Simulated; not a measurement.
# InRh: a two-dimensional strain map

This session takes InRh and sets out to strain the cell in the xy plane and along z independently.

Method: DFT PBEsol, scalar-relativistic, plane waves, PAW.

## (1) The structure to begin with

It takes space group Pm-3m (No. 221, cubic). The conventional cell has a = 3.196 Å, b = 3.196 Å, c = 3.196 Å, α = 90.00°, β = 90.00°, γ = 90.00°. Around In (site symmetry m-3m) lie 8 Rh at 2.77 Å. Rh (site symmetry m-3m) is surrounded by 8 In at 2.77 Å.

Coordinates:

```
In Rh
1.0
     3.19600    0.00000    0.00000
     0.00000    3.19600    0.00000
     0.00000    0.00000    3.19600
In Rh
1 1
Direct
  0.50000 0.50000 0.50000
  0.00000 0.00000 0.00000
```

No relaxation comes first: the listed cell is the starting point.

## (2) The reference cell

The reference gives a free energy of -11865.0226 eV, pressure -1.09 GPa, largest force 0.000 eV/Å and gap on the mesh none (metal). It was computed beforehand with the settings of the runs below.

## (3) The scan: a two-dimensional strain map

The cell is strained by p along both x and y and by q along z, with fractional coordinates fixed.

## (4) Point p = -0.050, q = -0.050

File input.yaml:

```yaml
crystal:
  lattice:
    - [3.0362, 0.0, 0.0]
    - [0.0, 3.0362, 0.0]
    - [0.0, 0.0, 3.0362]
  atoms:
    - { symbol: In, position: [0.5, 0.5, 0.5] }
    - { symbol: Rh, position: [0.0, 0.0, 0.0] }
basis:
  ecutwfc: 420
kpoints:
  mp_grid: { grid: [16, 16, 16] }
hamiltonian:
  xc: pbesol
scf:
  occupations: { method: gaussian, width: 0.15 }
output:
  forces: true
  stress: true
  eigenvalues: true
```

Launch:

```sh
$ dft run input.yaml --threads 1 --pin off --max-ram 2560MiB --backend cpu --events-out ev --progress --plain --runs-dir out
```

The program printed, cut to the lines that bear on the results:

```text
Warning: RAYON_NUM_THREADS=1 ignored (pool sized by the plan → 1); use --threads N
[...]
Pseudopotentials: kind: paw
Pseudopotential: In, paw, valence charge 13, recommended cutoff 420 eV (normal), In.paw
Pseudopotential: Rh, paw, valence charge 17, recommended cutoff 420 eV (normal), Rh.paw
Functional definition: PBEsol
[...]
Crystal: 2 atoms, lattice volume = 27.989 Å³
Basis set: ecut = 420 eV, 515 PW (Γ), exchange–correlation on 48×48×48 points (8 copies of the dense FFT grid, shifted against one another)
Bands: 19, of which v1, the nominal top of the filled ones, is band 15 counted from 1 (14 counted from 0)
Symmetry: 48 space group operations
Space group: Pm-3m (ITA 221), of the structure as read, at distance tolerance 3.0e-5 Å
[...]
SCF converged after 6 iterations
Free energy (F): -11864.576812 eV
[...]
E sigma→0 (E₀):  -11864.570877 eV
Entropy (-TS):   -0.011871 eV (-5.935 meV/atom)
Fermi energy:    21.922335 eV
[...]
--- Forces (eV/Å), atoms counted from 1 ---
  atom   1  In     0.00000000    -0.00000000     0.00000000
  atom   2  Rh    -0.00000000     0.00000000    -0.00000000
[...]
--- Stress (GPa, compression-positive) ---
       37.258366       0.000000      -0.000000
        0.000000      37.258366       0.000000
        0.000000       0.000000      37.258366
  P = ⅓ Tr σ = 37.2584 GPa (372.584 kbar)
--- Band table (eV; the first three rows and the last of 165) ---
  k-point 0: bands = ["-56.5942", "-24.5529", "-24.5529", "-24.5529", "6.3224", "6.3224", "7.1138", "7.1138", "7.1138", "10.0056", "17.6850", "17.6850", "20.4062", "20.4062", "20.4062", "26.7799", "26.7799", "26.7799", "34.9642"]
[...]
```

Wall time 4.2 s (1 thread of Arm Neoverse V2, shared host); peak memory 0.36 GiB.

## (5) At p = -0.050, q = 0.000

input.yaml, as its differences from that of step 4:

```diff
@@ -4,3 +4,3 @@
     - [0.0, 3.0362, 0.0]
-    - [0.0, 0.0, 3.0362]
+    - [0.0, 0.0, 3.196]
   atoms:
```

Launch:

```sh
$ dft run input.yaml --threads 1 --pin off --max-ram 2560MiB --backend cpu --events-out ev --progress --plain --runs-dir out
```

The program printed, cut to the lines that bear on the results:

```text
[...]
SCF converged after 6 iterations
Free energy (F): -11864.848785 eV
[...]
E sigma→0 (E₀):  -11864.845154 eV
Entropy (-TS):   -0.007262 eV (-3.631 meV/atom)
Fermi energy:    20.464613 eV
[...]
--- Forces (eV/Å), atoms counted from 1 ---
  atom   1  In     0.00000000     0.00000000     0.00000000
  atom   2  Rh    -0.00000000    -0.00000000     0.00000000
[...]
--- Stress (GPa, compression-positive) ---
       21.092197       0.000000       0.000000
        0.000000      21.092197       0.000000
        0.000000       0.000000      21.794296
  P = ⅓ Tr σ = 21.3262 GPa (213.262 kbar)
--- Band table (eV; the first three rows and the last of 405) ---
  k-point 0: bands = ["-57.8054", "-25.7612", "-25.7526", "-25.7526", "5.1507", "5.2554", "5.8809", "5.8809", "5.9335", "9.1340", "16.5494", "16.6715", "19.1085", "19.1085", "19.2733", "24.2927", "25.8454", "25.8454", "32.1313"]
[...]
```

Wall time 10 s (1 thread of Arm Neoverse V2, shared host); peak memory 0.46 GiB.

## (6) At p = -0.050, q = 0.050

input.yaml, as its differences from that of step 5:

```diff
@@ -4,3 +4,3 @@
     - [0.0, 3.0362, 0.0]
-    - [0.0, 0.0, 3.196]
+    - [0.0, 0.0, 3.3558]
   atoms:
```

Launch:

```sh
$ dft run input.yaml --threads 1 --pin off --max-ram 2560MiB --backend cpu --events-out ev --progress --plain --runs-dir out
```

The program printed, cut to the lines that bear on the results:

```text
[...]
SCF converged after 6 iterations
Free energy (F): -11864.982873 eV
[...]
E sigma→0 (E₀):  -11864.979729 eV
Entropy (-TS):   -0.006288 eV (-3.144 meV/atom)
Fermi energy:    19.127747 eV
[...]
--- Forces (eV/Å), atoms counted from 1 ---
  atom   1  In     0.00000000     0.00000000     0.00000000
  atom   2  Rh    -0.00000000    -0.00000000     0.00000000
[...]
--- Stress (GPa, compression-positive) ---
       10.003090       0.000000       0.000000
        0.000000      10.003090       0.000000
        0.000000       0.000000       7.907420
  P = ⅓ Tr σ = 9.3045 GPa (93.045 kbar)
--- Band table (eV; the first three rows and the last of 405) ---
  k-point 0: bands = ["-58.9013", "-26.8721", "-26.8253", "-26.8253", "4.0619", "4.2404", "4.7577", "4.7577", "4.8358", "8.3432", "15.5486", "15.6981", "17.9555", "17.9555", "18.2708", "22.1178", "24.9987", "24.9987", "29.4660"]
[...]
```

It took 10 s on 1 thread of Arm Neoverse V2, shared host; peak memory 0.47 GiB.

## (7) p = 0.000, q = -0.050

input.yaml, as its differences from that of step 6:

```diff
@@ -2,5 +2,5 @@
   lattice:
-    - [3.0362, 0.0, 0.0]
-    - [0.0, 3.0362, 0.0]
-    - [0.0, 0.0, 3.3558]
+    - [3.196, 0.0, 0.0]
+    - [0.0, 3.196, 0.0]
+    - [0.0, 0.0, 3.0362]
   atoms:
```

Launch:

```sh
$ dft run input.yaml --threads 1 --pin off --max-ram 2560MiB --backend cpu --events-out ev --progress --plain --runs-dir out
```

The program printed, cut to the lines that bear on the results:

```text
[...]
SCF converged after 6 iterations
Free energy (F): -11864.977944 eV
[...]
E sigma→0 (E₀):  -11864.971753 eV
Entropy (-TS):   -0.012382 eV (-6.191 meV/atom)
Fermi energy:    19.182902 eV
[...]
--- Forces (eV/Å), atoms counted from 1 ---
  atom   1  In     0.00000000    -0.00000000    -0.00000000
  atom   2  Rh     0.00000000     0.00000000     0.00000000
[...]
--- Stress (GPa, compression-positive) ---
        7.578359      -0.000000      -0.000000
       -0.000000       7.578359      -0.000000
       -0.000000      -0.000000      11.462014
  P = ⅓ Tr σ = 8.8729 GPa (88.729 kbar)
--- Band table (eV; the first three rows and the last of 405) ---
  k-point 0: bands = ["-58.9602", "-26.9172", "-26.9172", "-26.8793", "4.0749", "4.1911", "4.7009", "4.7510", "4.7510", "8.3152", "15.5480", "15.6539", "17.8412", "18.0345", "18.0345", "23.4129", "23.4129", "24.9770", "30.4488"]
[...]
```

It took 10 s on 1 thread of Arm Neoverse V2, shared host; peak memory 0.47 GiB.

## (8) Point p = 0.000, q = 0.050

input.yaml, as its differences from that of step 7:

```diff
@@ -4,3 +4,3 @@
     - [0.0, 3.196, 0.0]
-    - [0.0, 0.0, 3.0362]
+    - [0.0, 0.0, 3.3558]
   atoms:
```

Launch:

```sh
$ dft run input.yaml --threads 1 --pin off --max-ram 2560MiB --backend cpu --events-out ev --progress --plain --runs-dir out
```

The program printed, cut to the lines that bear on the results:

```text
[...]
SCF converged after 6 iterations
Free energy (F): -11864.976802 eV
[...]
E sigma→0 (E₀):  -11864.972292 eV
Entropy (-TS):   -0.009020 eV (-4.510 meV/atom)
Fermi energy:    16.877203 eV
[...]
--- Forces (eV/Å), atoms counted from 1 ---
  atom   1  In     0.00000000    -0.00000000    -0.00000000
  atom   2  Rh    -0.00000000     0.00000000     0.00000000
[...]
--- Stress (GPa, compression-positive) ---
       -8.601393      -0.000000      -0.000000
       -0.000000      -8.601393      -0.000000
       -0.000000      -0.000000      -7.986657
  P = ⅓ Tr σ = -8.3965 GPa (-83.965 kbar)
--- Band table (eV; the first three rows and the last of 405) ---
  k-point 0: bands = ["-61.0614", "-28.9992", "-28.9992", "-28.9912", "2.1084", "2.1893", "2.5878", "2.5878", "2.6157", "6.8493", "13.7249", "13.8135", "15.7624", "15.7624", "15.8937", "20.5157", "21.8547", "21.8547", "26.7703"]
[...]
```

Wall time 10 s (1 thread of Arm Neoverse V2, shared host); peak memory 0.48 GiB.

## (9) At p = 0.050, q = -0.050

input.yaml, as its differences from that of step 8:

```diff
@@ -2,5 +2,5 @@
   lattice:
-    - [3.196, 0.0, 0.0]
-    - [0.0, 3.196, 0.0]
-    - [0.0, 0.0, 3.3558]
+    - [3.3558, 0.0, 0.0]
+    - [0.0, 3.3558, 0.0]
+    - [0.0, 0.0, 3.0362]
   atoms:
```

Launch:

```sh
$ dft run input.yaml --threads 1 --pin off --max-ram 2560MiB --backend cpu --events-out ev --progress --plain --runs-dir out
```

The program printed, cut to the lines that bear on the results:

```text
[...]
SCF converged after 6 iterations
Free energy (F): -11864.931383 eV
[...]
E sigma→0 (E₀):  -11864.924569 eV
Entropy (-TS):   -0.013626 eV (-6.813 meV/atom)
Fermi energy:    16.831463 eV
[...]
--- Forces (eV/Å), atoms counted from 1 ---
  atom   1  In     0.00000000    -0.00000000    -0.00000000
  atom   2  Rh     0.00000000     0.00000000     0.00000000
[...]
--- Stress (GPa, compression-positive) ---
      -10.466016      -0.000000      -0.000000
       -0.000000     -10.466016      -0.000000
       -0.000000      -0.000000      -1.838672
  P = ⅓ Tr σ = -7.5902 GPa (-75.902 kbar)
--- Band table (eV; the first three rows and the last of 405) ---
  k-point 0: bands = ["-60.9877", "-28.9470", "-28.9470", "-28.8654", "2.0468", "2.2583", "2.5835", "2.6565", "2.6565", "6.8721", "13.7188", "13.8852", "15.6547", "16.0269", "16.0269", "20.5340", "20.5340", "23.4537", "26.3633"]
[...]
```

It took 11 s on 1 thread of Arm Neoverse V2, shared host; peak memory 0.48 GiB.

## (10) At p = 0.050, q = 0.000

input.yaml, as its differences from that of step 9:

```diff
@@ -4,3 +4,3 @@
     - [0.0, 3.3558, 0.0]
-    - [0.0, 0.0, 3.0362]
+    - [0.0, 0.0, 3.196]
   atoms:
@@ -20 +20,5 @@
   eigenvalues: true
+  write_density: true
+  write_potential: true
+  elf: true
+  volumetric_format: npy
```

Launch:

```sh
$ dft run input.yaml --threads 1 --pin off --max-ram 2560MiB --backend cpu --events-out ev --progress --plain --runs-dir out
```

The program printed, cut to the lines that bear on the results:

```text
[...]
SCF converged after 6 iterations
Free energy (F): -11864.847298 eV
[...]
E sigma→0 (E₀):  -11864.840179 eV
Entropy (-TS):   -0.014237 eV (-7.119 meV/atom)
Fermi energy:    15.830203 eV
[...]
--- Forces (eV/Å), atoms counted from 1 ---
  atom   1  In     0.00000000    -0.00000000     0.00000000
  atom   2  Rh    -0.00000000    -0.00000000     0.00000000
[...]
--- Stress (GPa, compression-positive) ---
      -14.572849       0.000000       0.000000
        0.000000     -14.572849       0.000000
        0.000000       0.000000     -12.328270
  P = ⅓ Tr σ = -13.8247 GPa (-138.247 kbar)
--- Band table (eV; the first three rows and the last of 405) ---
  k-point 0: bands = ["-62.0036", "-29.9424", "-29.9424", "-29.9221", "1.1813", "1.2679", "1.5955", "1.6220", "1.6220", "6.1919", "12.9079", "12.9830", "14.7311", "14.8865", "14.8865", "19.8154", "19.8154", "21.1606", "25.2062"]
[...]
```

Wall time 15 s (1 thread of Arm Neoverse V2, shared host); peak memory 0.47 GiB.

Density in a lattice plane of the grid's cell (edges 3.36 and 3.20 Å, at 0.000 of the third edge), which holds Rh.

Ten even steps from ' ' (0.14 e/Å³) to '@' (15.18 e/Å³):
```
@@%%##++--..                          ..--++##%%
##**++==::..                          ..::==++**
====--::....                          ....::--==
::::::..                                  ..::::
....                                          ..
                                                
                                                
                                                
                                                
                                                
                                                
                                                
                                                
                                                
....                                          ..
::::::..                                  ..::::
====--::....                          ....::--==
##**++==::..                          ..::==++**
@@%%##++--..                          ..--++##%%
@@@@##++--::..                      ..::--++##@@
```
Columns run along the first of these edges and rows up along the second, over one cell in 24 and 20 even steps from the bottom left corner. Atoms in the plane (fractional): Rh at (0.00, 0.00).

ELF in the same plane.

Ten even steps from '0' (0.20) to '9' (0.78):
```
999975310000000001357999
999875200000000000257899
888753200000000000235788
666542100000000000124566
433210000000000000001233
111000000000000000000011
000000000000000000000000
000000000000000000000000
000001110000000001110000
111111111000000011111111
000001110000000001110000
000000000000000000000000
000000000000000000000000
111000000000000000000011
433210000000000000001233
666542100000000000124566
888753200000000000235788
999875200000000000257899
999975310000000001357999
999986310000000001368999
```
Columns run along the first of these edges and rows up along the second, over one cell in 24 and 20 even steps from the bottom left corner. Atoms in the plane (fractional): Rh at (0.00, 0.00).

Both are smooth fields of the valence electrons: close to the nuclei they are not physical.

## (11) At p = 0.050, q = 0.050

input.yaml, as its differences from that of step 10:

```diff
@@ -4,3 +4,3 @@
     - [0.0, 3.3558, 0.0]
-    - [0.0, 0.0, 3.196]
+    - [0.0, 0.0, 3.3558]
   atoms:
@@ -20,5 +20 @@
   eigenvalues: true
-  write_density: true
-  write_potential: true
-  elf: true
-  volumetric_format: npy
```

Launch:

```sh
$ dft run input.yaml --threads 1 --pin off --max-ram 2560MiB --backend cpu --events-out ev --progress --plain --runs-dir out
```

The program printed, cut to the lines that bear on the results:

```text
[...]
SCF converged after 6 iterations
Free energy (F): -11864.672192 eV
[...]
E sigma→0 (E₀):  -11864.664073 eV
Entropy (-TS):   -0.016238 eV (-8.119 meV/atom)
Fermi energy:    14.885598 eV
[...]
--- Forces (eV/Å), atoms counted from 1 ---
  atom   1  In     0.00000000    -0.00000000    -0.00000000
  atom   2  Rh     0.00000000     0.00000000    -0.00000000
[...]
--- Stress (GPa, compression-positive) ---
      -17.892462       0.000000       0.000000
        0.000000     -17.892462       0.000000
        0.000000       0.000000     -17.892462
  P = ⅓ Tr σ = -17.8925 GPa (-178.925 kbar)
--- Band table (eV; the first three rows and the last of 165) ---
  k-point 0: bands = ["-62.9162", "-30.8465", "-30.8465", "-30.8465", "0.3525", "0.3525", "0.6820", "0.6820", "0.6820", "5.5748", "12.1562", "12.1562", "13.8911", "13.8911", "13.8911", "19.1625", "19.1625", "19.1625", "23.8515"]
[...]
```

Run time: 4.9 s. Hardware: 1 thread of Arm Neoverse V2, shared host; peak memory 0.38 GiB.

## (12) p = -0.050, q = -0.025

input.yaml, as its differences from that of step 11:

```diff
@@ -2,5 +2,5 @@
   lattice:
-    - [3.3558, 0.0, 0.0]
-    - [0.0, 3.3558, 0.0]
-    - [0.0, 0.0, 3.3558]
+    - [3.0362, 0.0, 0.0]
+    - [0.0, 3.0362, 0.0]
+    - [0.0, 0.0, 3.1161]
   atoms:
```

Launch:

```sh
$ dft run input.yaml --threads 1 --pin off --max-ram 2560MiB --backend cpu --events-out ev --progress --plain --runs-dir out
```

The program printed, cut to the lines that bear on the results:

```text
[...]
SCF converged after 6 iterations
Free energy (F): -11864.730563 eV
[...]
E sigma→0 (E₀):  -11864.725841 eV
Entropy (-TS):   -0.009445 eV (-4.723 meV/atom)
Fermi energy:    21.189191 eV
[...]
--- Forces (eV/Å), atoms counted from 1 ---
  atom   1  In     0.00000000     0.00000000     0.00000000
  atom   2  Rh    -0.00000000     0.00000000     0.00000000
[...]
--- Stress (GPa, compression-positive) ---
       28.288275       0.000000       0.000000
        0.000000      28.288275       0.000000
        0.000000       0.000000      29.652028
  P = ⅓ Tr σ = 28.7429 GPa (287.429 kbar)
--- Band table (eV; the first three rows and the last of 405) ---
  k-point 0: bands = ["-57.2166", "-25.1728", "-25.1728", "-25.1682", "5.7265", "5.7837", "6.4833", "6.4833", "6.5138", "9.5587", "17.0957", "17.1755", "19.7375", "19.7375", "19.8192", "25.4936", "26.3007", "26.3007", "33.5633"]
[...]
```

It took 10 s on 1 thread of Arm Neoverse V2, shared host; peak memory 0.46 GiB.

## (13) Point p = -0.050, q = 0.025

input.yaml, as its differences from that of step 12:

```diff
@@ -4,3 +4,3 @@
     - [0.0, 3.0362, 0.0]
-    - [0.0, 0.0, 3.1161]
+    - [0.0, 0.0, 3.2759]
   atoms:
```

Launch:

```sh
$ dft run input.yaml --threads 1 --pin off --max-ram 2560MiB --backend cpu --events-out ev --progress --plain --runs-dir out
```

The program printed, cut to the lines that bear on the results:

```text
Warning: RAYON_NUM_THREADS=1 ignored (pool sized by the plan → 1); use --threads N
[...]
Pseudopotentials: kind: paw
Pseudopotential: In, paw, valence charge 13, recommended cutoff 420 eV (normal), In.paw
Pseudopotential: Rh, paw, valence charge 17, recommended cutoff 420 eV (normal), Rh.paw
Functional definition: PBEsol
[...]
Crystal: 2 atoms, lattice volume = 30.199 Å³
[...]
  atom   2  Rh     0.00000000    -0.00000000     0.00000000
[...]
--- Stress (GPa, compression-positive) ---
       15.111866       0.000000       0.000000
        0.000000      15.111866       0.000000
        0.000000       0.000000      14.446325
  P = ⅓ Tr σ = 14.8900 GPa (148.900 kbar)
--- Band table (eV; the first three rows and the last of 405) ---
  k-point 0: bands = ["-58.3662", "-26.3298", "-26.3018", "-26.3018", "4.5961", "4.7407", "5.3063", "5.3063", "5.3744", "8.7294", "16.0357", "16.1779", "18.5153", "18.5153", "18.7590", "23.1690", "25.4120", "25.4120", "30.7652"]
[...]
```

Wall time 10 s (1 thread of Arm Neoverse V2, shared host); peak memory 0.46 GiB.

## (14) At p = -0.025, q = -0.050

input.yaml, as its differences from that of step 13:

```diff
@@ -2,5 +2,5 @@
   lattice:
-    - [3.0362, 0.0, 0.0]
-    - [0.0, 3.0362, 0.0]
-    - [0.0, 0.0, 3.2759]
+    - [3.1161, 0.0, 0.0]
+    - [0.0, 3.1161, 0.0]
+    - [0.0, 0.0, 3.0362]
   atoms:
```

Launch:

```sh
$ dft run input.yaml --threads 1 --pin off --max-ram 2560MiB --backend cpu --events-out ev --progress --plain --runs-dir out
```

The program printed, cut to the lines that bear on the results:

```text
[...]
SCF converged after 6 iterations
Free energy (F): -11864.844986 eV
[...]
E sigma→0 (E₀):  -11864.839032 eV
Entropy (-TS):   -0.011909 eV (-5.955 meV/atom)
Fermi energy:    20.508435 eV
[...]
--- Forces (eV/Å), atoms counted from 1 ---
  atom   1  In    -0.00000000    -0.00000000    -0.00000000
  atom   2  Rh     0.00000000     0.00000000     0.00000000
[...]
--- Stress (GPa, compression-positive) ---
       20.843097      -0.000000      -0.000000
       -0.000000      20.843097      -0.000000
       -0.000000      -0.000000      21.957345
  P = ⅓ Tr σ = 21.2145 GPa (212.145 kbar)
--- Band table (eV; the first three rows and the last of 405) ---
  k-point 0: bands = ["-57.8246", "-25.7803", "-25.7803", "-25.7676", "5.1709", "5.2315", "5.8675", "5.8970", "5.8970", "9.1258", "16.5701", "16.6361", "19.0727", "19.1676", "19.1676", "25.0292", "25.0292", "25.8389", "32.7150"]
[...]
```

Run time: 10 s. Hardware: 1 thread of Arm Neoverse V2, shared host; peak memory 0.46 GiB.

## (15) Point p = -0.025, q = 0.000

input.yaml, as its differences from that of step 14:

```diff
@@ -4,3 +4,3 @@
     - [0.0, 3.1161, 0.0]
-    - [0.0, 0.0, 3.0362]
+    - [0.0, 0.0, 3.196]
   atoms:
```

Launch:

```sh
$ dft run input.yaml --threads 1 --pin off --max-ram 2560MiB --backend cpu --events-out ev --progress --plain --runs-dir out
```

The program printed, cut to the lines that bear on the results:

```text
Warning: RAYON_NUM_THREADS=1 ignored (pool sized by the plan → 1); use --threads N
[...]
Pseudopotentials: kind: paw
Pseudopotential: In, paw, valence charge 13, recommended cutoff 420 eV (normal), In.paw
Pseudopotential: Rh, paw, valence charge 17, recommended cutoff 420 eV (normal), Rh.paw
Functional definition: PBEsol
[...]
Crystal: 2 atoms, lattice volume = 31.033 Å³
[...]
  atom   2  Rh     0.00000000     0.00000000     0.00000000
[...]
--- Stress (GPa, compression-positive) ---
        8.245939       0.000000       0.000000
        0.000000       8.245939       0.000000
        0.000000       0.000000       9.336659
  P = ⅓ Tr σ = 8.6095 GPa (86.095 kbar)
--- Band table (eV; the first three rows and the last of 405) ---
  k-point 0: bands = ["-58.9851", "-26.9333", "-26.9333", "-26.9244", "4.1089", "4.1595", "4.7187", "4.7187", "4.7411", "8.3081", "15.5557", "15.6230", "17.9150", "17.9150", "17.9883", "23.4073", "24.1568", "24.1568", "30.6719"]
[...]
```

It took 10 s on 1 thread of Arm Neoverse V2, shared host; peak memory 0.47 GiB.

## (16) Point p = -0.025, q = 0.050

input.yaml, as its differences from that of step 15:

```diff
@@ -4,3 +4,3 @@
     - [0.0, 3.1161, 0.0]
-    - [0.0, 0.0, 3.196]
+    - [0.0, 0.0, 3.3558]
   atoms:
```

Launch:

```sh
$ dft run input.yaml --threads 1 --pin off --max-ram 2560MiB --backend cpu --events-out ev --progress --plain --runs-dir out
```

The program printed, cut to the lines that bear on the results:

```text
[...]
SCF converged after 6 iterations
Free energy (F): -11865.028106 eV
[...]
E sigma→0 (E₀):  -11865.024504 eV
Entropy (-TS):   -0.007205 eV (-3.602 meV/atom)
Fermi energy:    17.957731 eV
[...]
--- Forces (eV/Å), atoms counted from 1 ---
  atom   1  In     0.00000000    -0.00000000    -0.00000000
  atom   2  Rh    -0.00000000     0.00000000     0.00000000
[...]
--- Stress (GPa, compression-positive) ---
       -0.665850      -0.000000      -0.000000
       -0.000000      -0.665850      -0.000000
       -0.000000      -0.000000      -1.118616
  P = ⅓ Tr σ = -0.8168 GPa (-8.168 kbar)
--- Band table (eV; the first three rows and the last of 405) ---
  k-point 0: bands = ["-60.0233", "-27.9704", "-27.9561", "-27.9561", "3.0601", "3.1878", "3.6378", "3.6378", "3.6874", "7.5657", "14.6040", "14.7224", "16.8133", "16.8133", "17.0315", "21.2819", "23.3649", "23.3649", "28.1053"]
[...]
```

It took 11 s on 1 thread of Arm Neoverse V2, shared host; peak memory 0.47 GiB.

(Part 1 of 2 ends here.)
